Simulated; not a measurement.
# YTiGe: one candidate structure, part 3 of 3

Where does YTiGe go from the start given, structure reported for this formula (I4/mmm, No. 139)?

DFT PBE, scalar-relativistic, plane waves, PAW. Earlier steps stand in the parts before.

## (4) Relaxing cell and atoms

input.yaml

```yaml
crystal:
  lattice:
    - [-2.0285245427, 2.0285245427, 7.7117212829]
    - [2.0285245427, -2.0285245427, 7.7117212829]
    - [2.0285245427, 2.0285245427, -7.7117212829]
  atoms:
    - { symbol: "Y", position: [0.3269147063, 0.3269147063, 0.0] }
    - { symbol: "Y", position: [0.6730852937, 0.6730852937, 0.0] }
    - { symbol: Ti, position: [0.5, 0.0, 0.5] }
    - { symbol: Ti, position: [0.0, 0.5, 0.5] }
    - { symbol: Ge, position: [0.1222476252, 0.1222476252, 0.0] }
    - { symbol: Ge, position: [0.8777523748, 0.8777523748, 0.0] }
basis:
  ecutwfc: 420
kpoints:
  mp_grid: { grid: [14, 14, 14] }
hamiltonian:
  xc: pbe
scf:
  occupations: { method: gaussian, width: 0.1 }
output:
  forces: true
  stress: true
  eigenvalues: true
relax:
  adjacent_minimum: "off"
  f_tol: 0.01
  max_steps: 80
  cell: { stress_tol: 0.05 }
```

Command:

```
> dft run input.yaml --threads 1 --pin off --max-ram 2560MiB --backend cpu --events-out ev --progress --plain --runs-dir out
```

Standard output:

```text
Warning: RAYON_NUM_THREADS=1 ignored (pool sized by the plan → 1); use --threads N
basis.fft_grid_basis auto: the FFT boxes are laid along the combinations [[1, 0, 1], [0, 1, 1], [0, 0, 1]] of the cell's own vectors, 4.057, 4.057 and 8.228 Å long. The dense box has 30×30×60 points. Along the cell's own vectors, as sized, it would have 60×60×60, 4.00 times as many. Of the 16 symmetry operations that the crystal satisfies within crystal.symmetry.tolerance (time reversal apart; of a slab, those that keep its plane) the dense box along the cell's own vectors carries 16, and the one as laid loses 12 of those. basis.fft_grid_basis: typed keeps the cell's own vectors: state it where this run's energies or levels are differenced outside the engine with another run's, or held beside a run that keeps those vectors.
Engine: dft, aarch64-unknown-linux-gnu
Pseudopotentials: kind: paw
Pseudopotential: Y, paw, valence charge 11, recommended cutoff 420 eV (normal), Y.paw
Pseudopotential: Ti, paw, valence charge 12, recommended cutoff 420 eV (normal), Ti.paw
Pseudopotential: Ge, paw, valence charge 14, recommended cutoff 420 eV (normal), Ge.paw
Functional definition: PBE
  parameter kappa = 0.804
  parameter beta = 0.06672455060314922
  exchange = pbe_x(kappa = kappa, mu = beta*pi^2/3)
  correlation = pbe_c(beta = beta)
Crystal: 6 atoms, lattice volume = 126.932 Å³
Basis set: ecut = 420 eV, 2501 PW (Γ), FFT grids on a1+a3, a2+a3, a3, exchange–correlation on 60×60×120 points (8 copies of the dense FFT grid, shifted against one another)
Bands: 45, of which v1, the nominal top of the filled ones, is band 37 counted from 1 (36 counted from 0)
Symmetry: 16 space group operations
Space group: I4/mmm (ITA 139), of the structure as read, at distance tolerance 5.0e-5 Å
k-points: 244 of 2744
Non-local potential: Y, projectors of the file, l = 0: 3, l = 1: 2, l = 2: 2, l = 3: 1
Non-local potential: Ti, projectors of the file, l = 0: 3, l = 1: 2, l = 2: 3, l = 3: 1
Non-local potential: Ge, projectors of the file, l = 0: 2, l = 1: 2, l = 2: 3, l = 3: 1
PAW form: soft (Blöchl's): semilocal exchange-correlation on the pseudo side does not see the compensation charge
PAW one-centre angular grid: Y, 590 points (default); XC on 64 Gauss nodes
PAW one-centre angular grid: Ti, 590 points (default); XC on 64 Gauss nodes
PAW one-centre angular grid: Ge, 590 points (default); XC on 64 Gauss nodes
Initial density: superposition of atomic densities (neutral atoms: chi_scale 0, normalization atom), corrected by the library's trained network
Initial wavefunctions: pseudopotential atomic-orbital guess
Functional: x = pbe(κ = 0.804, μ = 0.2195149727645171), c = pbe(β = 0.06672455060314922)
SCF iter   1: F=—  HF=-21290.743043 eV  |F-HF|=—  |Δ(HF+E_count)|=         —  Δρ=2.04e-3  dr2=6.09e-3  ethr=1.77e-3  ⟨swp⟩=5.6  Hψ=43922  notcnv=0
preconditioner: auto → Kerker (q_TF=auto, 2.494 Å⁻¹)  [metal: Δε(μ)=0.002 eV  Ē_g=16.316 eV  σ=0.100 eV  W_gap=0.01  n_scr=34 (ndim 8)  ℏωp=24.2 eV  f_vac=0.000  D(μ)=10.42/eV (n_scr^D=120)]
SCF iter   2: F=—  HF=-21290.742770 eV  |F-HF|=—  |Δ(HF+E_count)|=   2.73e-4  Δρ=1.44e-3  dr2=3.38e-3  ethr=8.23e-6  ⟨swp⟩=1.9  Hψ=13454  notcnv=0
SCF iter   3: F=—  HF=-21290.742418 eV  |F-HF|=—  |Δ(HF+E_count)|=   3.52e-4  Δρ=4.18e-4  dr2=1.63e-4  ethr=4.57e-6  ⟨swp⟩=3.0  Hψ=21473  notcnv=0
SCF iter   4: F=—  HF=-21290.742363 eV  |F-HF|=—  |Δ(HF+E_count)|=   5.49e-5  Δρ=1.68e-4  dr2=3.54e-5  ethr=2.20e-7  ⟨swp⟩=2.0  Hψ=17264  notcnv=0
SCF iter   5: F=—  HF=-21290.742397 eV  |F-HF|=—  |Δ(HF+E_count)|=   3.38e-5  Δρ=6.12e-5  dr2=4.99e-6  ethr=4.79e-8  ⟨swp⟩=2.0  Hψ=17311  notcnv=0
SCF iter   6: F=—  HF=-21290.742396 eV  |F-HF|=—  |Δ(HF+E_count)|=   1.26e-6  Δρ=1.73e-5  dr2=4.79e-7  ethr=6.74e-9  ⟨swp⟩=2.0  Hψ=17117  notcnv=0
SCF iter   7: F=-21290.742396 eV  HF=-21290.742396 eV  |F-HF|=5.08e-9  |Δ(HF+E_count)|=   3.50e-8  Δρ=4.57e-6  dr2=2.88e-8  ethr=1.35e-10  ⟨swp⟩=8.0  Hψ=38622  notcnv=0
SCF 1 converged in 7 iterations: F = -21290.742396 eV  dr2 = 2.88e-8
relax step   1: F+E_penalty+E_count = -21290.74239605 eV  Δ(F+E_penalty+E_count) = +0.000e0 eV  max|allowed force component| = 1.927e-2 eV/Å  Δτ_max = 0.0000 Å  P = -0.058 GPa  Ω = 126.932 Å³  (7 SCF iters, dr2 threshold 1.00e-7 eV, accepted)
Crystal: 6 atoms, lattice volume = 126.671 Å³
Initial density: handed on by an earlier stage of this run
Initial wavefunctions: those handed on with the density
iter 1 solved again at ethr=3.44e-5 eV; its pass at ethr=3.10e-3 eV (dr2=2.55e-2 eV) is discarded
SCF iter   1: F=—  HF=-21290.743568 eV  |F-HF|=—  |Δ(HF+E_count)|=         —  Δρ=1.62e-3  dr2=2.55e-2  ethr=3.44e-5  ⟨swp⟩=1.0  Hψ=40981  notcnv=0
preconditioner: auto → Kerker (q_TF=auto, 2.494 Å⁻¹)  [metal: Δε(μ)=0.001 eV  Ē_g=16.302 eV  σ=0.100 eV  W_gap=0.01  n_scr=34 (ndim 8)  ℏωp=24.2 eV  f_vac=0.000  D(μ)=10.82/eV (n_scr^D=128)]
SCF iter   2: F=—  HF=-21290.742664 eV  |F-HF|=—  |Δ(HF+E_count)|=   9.04e-4  Δρ=5.81e-4  dr2=3.82e-3  ethr=3.44e-5  ⟨swp⟩=1.0  Hψ=10980  notcnv=0
SCF iter   3: F=—  HF=-21290.742478 eV  |F-HF|=—  |Δ(HF+E_count)|=   1.87e-4  Δρ=1.63e-4  dr2=3.11e-5  ethr=5.17e-6  ⟨swp⟩=1.1  Hψ=10993  notcnv=0
SCF iter   4: F=—  HF=-21290.742508 eV  |F-HF|=—  |Δ(HF+E_count)|=   2.99e-5  Δρ=3.34e-5  dr2=2.71e-6  ethr=4.20e-8  ⟨swp⟩=2.0  Hψ=13974  notcnv=0
SCF iter   5: F=—  HF=-21290.742508 eV  |F-HF|=—  |Δ(HF+E_count)|=   9.65e-8  Δρ=1.39e-5  dr2=2.28e-7  ethr=3.66e-9  ⟨swp⟩=2.0  Hψ=14111  notcnv=0
SCF iter   6: F=—  HF=-21290.742507 eV  |F-HF|=—  |Δ(HF+E_count)|=   1.24e-7  Δρ=5.58e-6  dr2=3.90e-8  ethr=5.14e-11  ⟨swp⟩=5.3  Hψ=41698  notcnv=0
SCF iter   7: F=-21290.742507 eV  HF=-21290.742507 eV  |F-HF|=5.13e-10  |Δ(HF+E_count)|=   8.92e-9  Δρ=1.77e-6  dr2=4.87e-9  ethr=5.14e-11  ⟨swp⟩=4.0  Hψ=30703  notcnv=0
SCF 2 converged in 7 iterations: F = -21290.742507 eV  dr2 = 4.87e-9
relax step   2: F+E_penalty+E_count = -21290.74250748 eV  Δ(F+E_penalty+E_count) = -1.114e-4 eV  max|allowed force component| = 2.440e-2 eV/Å  Δτ_max = 0.0080 Å  P = +0.043 GPa  Ω = 126.671 Å³  energy of the carried Pulay correction = +2.477e-5 eV  (7 SCF iters, dr2 threshold 3.81e-8 eV, accepted)
Crystal: 6 atoms, lattice volume = 126.790 Å³
iter 1 solved again at ethr=8.08e-6 eV; its pass at ethr=3.10e-3 eV (dr2=5.98e-3 eV) is discarded
SCF iter   1: F=—  HF=-21290.742854 eV  |F-HF|=—  |Δ(HF+E_count)|=         —  Δρ=7.90e-4  dr2=6.01e-3  ethr=8.08e-6  ⟨swp⟩=1.0  Hψ=40467  notcnv=0
preconditioner: auto → Kerker (q_TF=auto, 2.494 Å⁻¹)  [metal: Δε(μ)=0.001 eV  Ē_g=16.298 eV  σ=0.100 eV  W_gap=0.01  n_scr=34 (ndim 8)  ℏωp=24.2 eV  f_vac=0.000  D(μ)=10.51/eV (n_scr^D=120)]
SCF iter   2: F=—  HF=-21290.742644 eV  |F-HF|=—  |Δ(HF+E_count)|=   2.10e-4  Δρ=2.86e-4  dr2=9.31e-4  ethr=8.08e-6  ⟨swp⟩=1.0  Hψ=10980  notcnv=0
SCF iter   3: F=—  HF=-21290.742600 eV  |F-HF|=—  |Δ(HF+E_count)|=   4.43e-5  Δρ=7.86e-5  dr2=7.49e-6  ethr=1.26e-6  ⟨swp⟩=1.1  Hψ=10999  notcnv=0
SCF iter   4: F=—  HF=-21290.742623 eV  |F-HF|=—  |Δ(HF+E_count)|=   2.37e-5  Δρ=1.50e-5  dr2=3.98e-7  ethr=1.01e-8  ⟨swp⟩=2.2  Hψ=14824  notcnv=0
SCF iter   5: F=—  HF=-21290.742623 eV  |F-HF|=—  |Δ(HF+E_count)|=   1.60e-8  Δρ=7.54e-6  dr2=6.20e-8  ethr=5.37e-10  ⟨swp⟩=2.0  Hψ=16652  notcnv=0
SCF iter   6: F=-21290.742623 eV  HF=-21290.742623 eV  |F-HF|=1.95e-9  |Δ(HF+E_count)|=   5.24e-8  Δρ=2.62e-6  dr2=8.34e-9  ethr=5.03e-11  ⟨swp⟩=4.3  Hψ=33769  notcnv=0
SCF 3 converged in 6 iterations: F = -21290.742623 eV  dr2 = 8.34e-9
relax step   3: F+E_penalty+E_count = -21290.74262336 eV  Δ(F+E_penalty+E_count) = -1.159e-4 eV  max|allowed force component| = 1.765e-3 eV/Å  Δτ_max = 0.0040 Å  P = -0.001 GPa  Ω = 126.790 Å³  energy of the carried Pulay correction = +1.351e-5 eV  (6 SCF iters, dr2 threshold 3.72e-8 eV, accepted)
Initial wavefunctions: pseudopotential atomic-orbital guess (no wavefunctions were taken with the density)
iter 1 solved again at ethr=2.70e-7 eV; its pass at ethr=3.10e-3 eV (dr2=2.00e-4 eV) is discarded
SCF iter   1: F=—  HF=-21290.742449 eV  |F-HF|=—  |Δ(HF+E_count)|=         —  Δρ=1.50e-4  dr2=6.15e-7  ethr=2.70e-7  ⟨swp⟩=2.9  Hψ=67415  notcnv=0
preconditioner: auto → Kerker (q_TF=auto, 2.494 Å⁻¹)  [metal: Δε(μ)=0.003 eV  Ē_g=16.299 eV  σ=0.100 eV  W_gap=0.02  n_scr=34 (ndim 8)  ℏωp=24.2 eV  f_vac=0.000  D(μ)=10.61/eV (n_scr^D=120)]
SCF iter   2: F=—  HF=-21290.742578 eV  |F-HF|=—  |Δ(HF+E_count)|=   1.29e-4  Δρ=7.61e-5  dr2=1.56e-7  ethr=8.31e-10  ⟨swp⟩=2.0  Hψ=12695  notcnv=0
SCF iter   3: F=—  HF=-21290.742610 eV  |F-HF|=—  |Δ(HF+E_count)|=   3.26e-5  Δρ=2.50e-6  dr2=1.14e-9  ethr=2.10e-10  ⟨swp⟩=1.5  Hψ=11482  notcnv=0
SCF iter   4: F=—  HF=-21290.742610 eV  |F-HF|=—  |Δ(HF+E_count)|=   2.91e-8  Δρ=5.15e-7  dr2=2.93e-10  ethr=1.54e-12  ⟨swp⟩=2.0  Hψ=17505  notcnv=0
SCF iter   5: F=—  HF=-21290.742610 eV  |F-HF|=—  |Δ(HF+E_count)|=  1.49e-10  Δρ=2.75e-7  dr2=9.92e-11  ethr=1.00e-12  ⟨swp⟩=2.0  Hψ=13420  notcnv=0
SCF iter   6: F=-21290.742610 eV  HF=-21290.742610 eV  |F-HF|=7.28e-12  |Δ(HF+E_count)|=  5.82e-11  Δρ=5.83e-8  dr2=9.28e-12  ethr=1.00e-12  ⟨swp⟩=4.3  Hψ=33783  notcnv=0
SCF 4 converged in 6 iterations: F = -21290.742610 eV  dr2 = 9.28e-12
relax step   4: F+E_penalty+E_count = -21290.74261013 eV  Δ(F+E_penalty+E_count) = +1.323e-5 eV  max|allowed force component| = 1.738e-3 eV/Å  Δτ_max = 0.0000 Å  P = -0.001 GPa  Ω = 126.790 Å³  stress off target by 1.02e-2 GPa  SCF on the basis re-selected at this cell (its energy is not comparable with the rows above)  (6 SCF iters)
basis re-selected at this cell: Δ(F+E_penalty+E_count) = +1.323e-5 eV, ΔP = -0.000 GPa vs the last step (what re-selecting the basis moved, of the pressure what is left beyond the Pulay correction that the steps carried, after the strain that the cell walked since its last selection, with what the two solves' SCF thresholds leave and, on support functions, any second-order correction that the steps lacked; it is no measure of the basis error at this ecutwfc). This SCF's stress stands 1.02e-2 GPa from its target on what of the cell is left free (relax.cell.stress_tol is 5.00e-2 GPa) and its largest allowed force component is 1.74e-3 eV/Å (relax.f_tol is 1.00e-2 eV/Å): within both
SCF converged after 6 iterations
Free energy (F): -21290.742610 eV
Harris-Foulkes:  -21290.742610 eV  (|F-HF|=7.28e-12)
Internal energy: -21290.689578 eV  (E = F + TS)
E sigma→0 (E₀):  -21290.716094 eV
Entropy (-TS):   -0.053032 eV (-8.839 meV/atom)
Fermi energy:    11.676325 eV
--- Per-component energies (eV) ---
  E_band       = -730.051013
  E_kinetic    = 1380.894916
  E_local      = -7901.150427  (includes V_loc(G=0)·N_el)
  E_nonlocal   = 953.257943
  E_hartree    = 3343.669532
  E_xc         = -695.499249
  E_vxc        = -775.055021  (∫ρ·V_xc dr)
  E_paw        = -11786.247421  (= ΣΔE_a)
  E_vpaw       = -1075.338414  (= ΣTr[D̂ρ^β])
  E_aug_tail   = 0.000856  (compensation charges beyond the density's cutoff)
  E_ewald      = -6585.615728
  E_smearing   = -0.053032  (= −TS)
  E_closure    = 0.000000  (closes the sum)
  Σ components = -21290.742610   (vs F -21290.742610, Δ=0.00e0)
--- Forces (eV/Å), atoms counted from 1 ---
  atom   1  Y     -0.00000000     0.00000000     0.00173836
  atom   2  Y     -0.00000000    -0.00000000    -0.00173836
  atom   3  Ti     0.00000000     0.00000000    -0.00000000
  atom   4  Ti     0.00000000     0.00000000     0.00000000
  atom   5  Ge     0.00000000    -0.00000000    -0.00114447
  atom   6  Ge     0.00000000    -0.00000000     0.00114447
  max |Σ_I F_I| component: 1.26e-17 eV/Å
--- Stress (GPa, compression-positive) ---
       -0.007243       0.000000       0.000000
        0.000000      -0.007243       0.000000
       -0.000000       0.000000       0.010215
  P = ⅓ Tr σ = -0.0014 GPa (-0.014 kbar)
--- Band table (eV; the first three rows and the last of 244) ---
  k-point 0: bands = ["-45.0718", "-44.9763", "-30.5916", "-30.5630", "-21.4528", "-21.4528", "-21.3973", "-21.3006", "-21.0790", "-21.0790", "-11.9107", "-11.9061", "-11.9057", "-11.9049", "-11.9049", "-11.9003", "-11.8990", "-11.8990", "-11.8976", "-11.8910", "-10.6591", "-10.6322", "-10.6322", "-10.5352", "-10.5352", "-10.5248", "2.2185", "3.3993", "7.3143", "9.4862", "10.1318", "10.1318", "10.4158", "10.9312", "11.2193", "11.4972", "11.4972", "11.5707", "11.5796", "13.0962", "13.0962", "14.3027", "14.3400", "14.3400", "14.4524"]
  k-point 1: bands = ["-45.0694", "-44.9786", "-30.5904", "-30.5633", "-21.4562", "-21.4343", "-21.3949", "-21.3029", "-21.0992", "-21.0768", "-11.9107", "-11.9101", "-11.9086", "-11.9054", "-11.9023", "-11.9001", "-11.8992", "-11.8981", "-11.8971", "-11.8912", "-10.6619", "-10.6375", "-10.6369", "-10.5384", "-10.5377", "-10.5196", "2.3040", "3.4488", "7.4063", "9.4937", "9.9838", "10.0797", "10.4460", "10.7928", "10.8981", "11.2855", "11.3104", "11.6079", "12.2699", "12.7819", "13.1783", "14.1881", "14.3221", "14.3270", "14.6273"]
  k-point 2: bands = ["-45.0627", "-44.9851", "-30.5871", "-30.5638", "-21.4662", "-21.3879", "-21.3827", "-21.3093", "-21.1551", "-21.0704", "-11.9162", "-11.9155", "-11.9082", "-11.9063", "-11.9005", "-11.9003", "-11.8987", "-11.8978", "-11.8958", "-11.8914", "-10.6683", "-10.6525", "-10.6474", "-10.5475", "-10.5461", "-10.5083", "2.5422", "3.5758", "7.6710", "9.4323", "9.6954", "9.9749", "10.1208", "10.3676", "10.6596", "11.2946", "11.4356", "11.5893", "12.2178", "12.7813", "13.3681", "14.1094", "14.2270", "14.2668", "14.4001"]
  k-point 243: bands = ["-45.0718", "-44.9763", "-30.5918", "-30.5629", "-21.4528", "-21.4528", "-21.3973", "-21.3006", "-21.0790", "-21.0790", "-11.9060", "-11.9058", "-11.9038", "-11.9021", "-11.9021", "-11.9019", "-11.9019", "-11.9004", "-11.8980", "-11.8975", "-10.6523", "-10.6313", "-10.6313", "-10.5361", "-10.5361", "-10.5321", "2.5164", "2.9708", "7.7151", "9.5742", "9.7477", "10.0329", "10.0329", "10.7729", "10.9360", "11.7563", "11.7563", "11.8150", "12.5917", "13.5374", "13.5374", "13.6595", "13.6595", "13.8344", "14.2102"]
--- Relaxed structure (3 steps of the walk, 3 accepted, 1 SCFs on fresh bases) ---
  F+E_penalty+E_count = -21290.74261013 eV   max|allowed force component| = 1.738e-3 eV/Å   (the final SCF, on the basis selected at the relaxed cell)
  cell:  # Å, volume = 126.7899 Å³
    - [-2.026335666462683, 2.026335666462683, 7.719729041814807]
    - [2.026335666462683, -2.026335666462683, 7.719729041814807]
    - [2.026335666462683, 2.026335666462683, -7.719729041814807]
  atoms:
    - { symbol: Y, position: [0.3266610350530876, 0.3266610350530876, -3.004909951777314e-36] }
    - { symbol: Y, position: [0.6733389649469125, 0.6733389649469125, -1.815676354900098e-35] }
    - { symbol: Ti, position: [0.5, -1.2887550716450519e-20, 0.5] }
    - { symbol: Ti, position: [-1.2887550716450516e-20, 0.5, 0.5] }
    - { symbol: Ge, position: [0.12225911802301095, 0.12225911802301095, -4.526444353919818e-36] }
    - { symbol: Ge, position: [0.8777408819769892, 0.8777408819769892, -3.2582585885057704e-35] }
```

It took 7.1 min on 1 thread of Arm Neoverse V1, shared host; peak memory 1.1 GiB.

Step by step:

| step | energy from step 1 (eV/cell) | largest force component (eV/Å) | pressure (GPa) | volume (Å³) |
| --- | --- | --- | --- | --- |
| 1 | 0.0000 | 0.0193 | -0.06 | 126.93 |
| 2 | -0.0001 | 0.0244 | 0.04 | 126.67 |
| 3 | -0.0002 | 0.0018 | 0.00 | 126.79 |
| 4 | -0.0002 | 0.0017 | 0.00 | 126.79 |

Step 1 is the start. Step 4 repeats the geometry before it on a plane-wave basis chosen anew for that cell, so its energy need not be comparable with the rows above.

Lengths and angles in the start's conventional setting:

|  | before | after | change |
| --- | --- | --- | --- |
| a (Å) | 4.057 | 4.053 | -0.1 % |
| b (Å) | 4.057 | 4.053 | -0.1 % |
| c (Å) | 15.423 | 15.439 | +0.1 % |
| volume (Å³/atom) | 21.16 | 21.13 | -0.1 % |
| shortest distance (Å) | 2.769 | 2.769 | 0.0 % |
| space group (0.01 Å) | I4/mmm | I4/mmm | same |

Forces and stress were held to the start's 16 operations: a distortion of lower symmetry was not tested.

## (5) Results

The summary covers parts 1 to 3. Changes of volume or cell count from the first structure of part 1.

Formation energies count from the elements, computed with the same settings in runs not shown here.

```
                          quantity                                                                       value
               cell (conventional)  a = 4.053 Å, b = 4.053 Å, c = 15.439 Å, α = 90.00°, β = 90.00°, γ = 90.00°
                       space group                                                            I4/mmm (No. 139)
                            volume                                                               21.13 Å³/atom
                   gap on the mesh                                                                none (metal)
formation energy from the elements                                                              -0.680 eV/atom
```

**Reading.** The space group stayed I4/mmm, and from the first guess the volume went from 20.85 to 21.13 Å³/atom. With -0.68 eV/atom it lies under the elements, which doesn't yet make it stable against other compounds of them.
